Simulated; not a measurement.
Molecular dynamics of Li₇B₄F₂₀

The input (input.yaml):

```yaml
accuracy: low
crystal:
  lattice:
    - [5.306597, 0.0, 0.0]
    - [0.0, 5.306597, 0.0]
    - [0.0, 0.0, 12.227454]
  atoms:
    - { symbol: Li, position: [0.25, 0.5, 0.875] }
    - { symbol: Li, position: [0.5, 0.25, 0.125] }
    - { symbol: Li, position: [0.25, 0.0, 0.375] }
    - { symbol: B, position: [0.0, 0.0, 0.0] }
    - { symbol: B, position: [0.0, 0.5, 0.25] }
    - { symbol: F, position: [0.5, 0.0, 0.25] }
    - { symbol: F, position: [0.0, 0.0, 0.5] }
    - { symbol: F, position: [0.7783065, 0.0, 0.0666185] }
    - { symbol: F, position: [0.0, 0.2783065, 0.3166185] }
    - { symbol: F, position: [0.5, 0.2216935, 0.8166185] }
    - { symbol: F, position: [0.2216935, 0.0, 0.0666185] }
    - { symbol: F, position: [0.2216935, 0.5, 0.1833815] }
    - { symbol: F, position: [0.5, 0.7216935, 0.4333815] }
    - { symbol: F, position: [0.5, 0.2783065, 0.4333815] }
    - { symbol: F, position: [0.2783065, 0.0, 0.6833815] }
    - { symbol: Li, position: [0.75, 0.0, 0.375] }
    - { symbol: Li, position: [0.5, 0.75, 0.125] }
    - { symbol: Li, position: [0.0, 0.75, 0.625] }
    - { symbol: Li, position: [0.75, 0.5, 0.875] }
    - { symbol: B, position: [0.5, 0.5, 0.5] }
    - { symbol: B, position: [0.5, 0.0, 0.75] }
    - { symbol: F, position: [0.0, 0.5, 0.75] }
    - { symbol: F, position: [0.5, 0.5, 0.0] }
    - { symbol: F, position: [0.2783065, 0.5, 0.5666185] }
    - { symbol: F, position: [0.5, 0.7783065, 0.8166185] }
    - { symbol: F, position: [0.0, 0.7216935, 0.3166185] }
    - { symbol: F, position: [0.7216935, 0.5, 0.5666185] }
    - { symbol: F, position: [0.7216935, 0.0, 0.6833815] }
    - { symbol: F, position: [0.0, 0.2216935, 0.9333815] }
    - { symbol: F, position: [0.0, 0.7783065, 0.9333815] }
    - { symbol: F, position: [0.7783065, 0.5, 0.1833815] }
basis:
  ecutwfc: 420.0
kpoints:
  mp_grid: { grid: [2, 2, 1] }
hamiltonian:
  xc: pbe
scf:
  occupations: { method: fermi_dirac, width: 0.05 }
  lower_state_search: "off"
md:
  timestep: 1.5
  n_steps: 110
  ensemble: nve
  temperature: 1400.0
  initial_velocities: maxwell_boltzmann
  seed: 239587
```

Launched with:

```bash
$ dft run input.yaml --threads 1 --pin off --max-ram 3072MiB --backend cpu --events-out ev --progress --plain --runs-dir out
```

It starts from an unrelaxed structure (largest force component 1.23 eV/Å).

Output, in part (step lines):

```
md step     0: t =     0.00 fs  T =  1400.0 K  F+E_penalty+E_count = -18255.11386810 eV  E_kin = 5.428920 eV  conserved = -18249.68494814 eV  (20 SCF iters)
md step     1: t =     1.50 fs  T =  1371.5 K  F+E_penalty+E_count = -18255.00307114 eV  E_kin = 5.318328 eV  conserved = -18249.68474269 eV  (15 SCF iters)
md step     2: t =     3.00 fs  T =  1293.8 K  F+E_penalty+E_count = -18254.69908336 eV  E_kin = 5.017122 eV  conserved = -18249.68196126 eV  (16 SCF iters)
md step     3: t =     4.50 fs  T =  1180.3 K  F+E_penalty+E_count = -18254.25305857 eV  E_kin = 4.576878 eV  conserved = -18249.67618026 eV  (16 SCF iters)
md step     4: t =     6.00 fs  T =  1055.2 K  F+E_penalty+E_count = -18253.76069040 eV  E_kin = 4.091669 eV  conserved = -18249.66902189 eV  (14 SCF iters)
md step     5: t =     7.50 fs  T =   946.5 K  F+E_penalty+E_count = -18253.33450293 eV  E_kin = 3.670160 eV  conserved = -18249.66434263 eV  (13 SCF iters)
md step     6: t =     9.00 fs  T =   872.3 K  F+E_penalty+E_count = -18253.04730165 eV  E_kin = 3.382518 eV  conserved = -18249.66478364 eV  (10 SCF iters)
md step     7: t =    10.50 fs  T =   832.0 K  F+E_penalty+E_count = -18252.89501986 eV  E_kin = 3.226408 eV  conserved = -18249.66861180 eV  (10 SCF iters)
[... lines left out ...]
md step   110: t =   165.00 fs  T =   704.4 K  F+E_penalty+E_count = -18252.39912337 eV  E_kin = 2.731618 eV  conserved = -18249.66750547 eV  (16 SCF iters)
```

The steps, from the saved trajectory:

```tsv
time (fs)	T (K)	potential energy less start (eV)	conserved less start (meV/atom)
0.0	1400	0.000	0.00
4.5	1180	0.861	0.28
9.0	872	2.067	0.65
13.5	798	2.345	0.39
18.0	750	2.529	0.34
22.5	655	2.907	0.53
27.0	719	2.657	0.47
31.5	894	1.969	0.22
36.0	871	2.058	0.22
40.5	669	2.850	0.53
45.0	546	3.327	0.46
49.5	493	3.534	0.50
54.0	519	3.434	0.51
58.5	630	3.002	0.49
63.0	805	2.319	0.42
67.5	951	1.746	0.20
72.0	866	2.080	0.25
76.5	640	2.966	0.58
81.0	549	3.313	0.43
85.5	522	3.421	0.52
90.0	581	3.191	0.48
94.5	688	2.773	0.42
99.0	776	2.432	0.42
103.5	831	2.216	0.32
108.0	766	2.464	0.22
112.5	574	3.220	0.57
117.0	546	3.324	0.35
121.5	594	3.141	0.43
126.0	683	2.793	0.39
130.5	776	2.430	0.37
135.0	832	2.216	0.37
139.5	816	2.273	0.31
144.0	689	2.772	0.44
148.5	589	3.163	0.62
153.0	667	2.855	0.40
157.5	741	2.564	0.30
162.0	706	2.706	0.47
```

The run went to its last step. The conserved energy stayed within 0.68 meV per atom of its start (net change 0.56 meV per atom), so the integration is sound. Over the second half the temperature averaged 0.49 of the 1400 K drawn at the start: a run that starts near a minimum puts about half its kinetic energy into the potential. A run of 0.17 ps of so small a system gives no equilibrium averages. Limits of this set-up: coarse k mesh, odd electron count without spin, low accuracy level.

Mean squared displacements from the first frame to the last, about the centre of mass: Li 0.33 Å², B 0.10 Å², F 0.32 Å².

Last frame:

```xyz
31
Lattice="5.3066 0.0000 0.0000 0.0000 5.3066 0.0000 0.0000 0.0000 12.2275" Properties=species:S:1:pos:R:3
Li 1.100 3.117 11.130
Li 2.722 1.423 1.248
Li 1.137 0.178 4.764
B 0.001 0.198 0.336
B 0.083 2.747 2.778
F 2.521 0.303 2.932
F -0.093 -0.225 6.025
F 4.432 0.309 1.340
F 0.212 1.655 3.639
F 2.634 1.515 9.246
F 1.341 0.015 0.698
F 0.972 2.635 1.797
F 2.885 3.391 5.007
F 2.974 0.964 5.421
F 1.629 -0.411 8.210
Li 3.984 -0.410 4.589
Li 2.986 4.066 0.692
Li 0.359 3.341 7.884
Li 3.970 2.474 10.564
B 2.836 2.403 5.975
B 2.421 -0.055 9.189
F -0.020 2.891 9.562
F 2.685 2.667 -0.326
F 1.579 2.290 6.554
F 1.909 4.896 10.460
F 0.313 3.823 3.680
F 3.793 2.823 6.999
F 3.662 -0.526 9.217
F -0.187 1.109 11.657
F -0.293 4.274 12.003
F 4.055 2.905 2.223
```

Run time: 12 min on 1 thread of Intel(R) Xeon(R) Platinum 8488C (Sapphire Rapids), with other jobs on the host, peak memory 0.76 GiB.
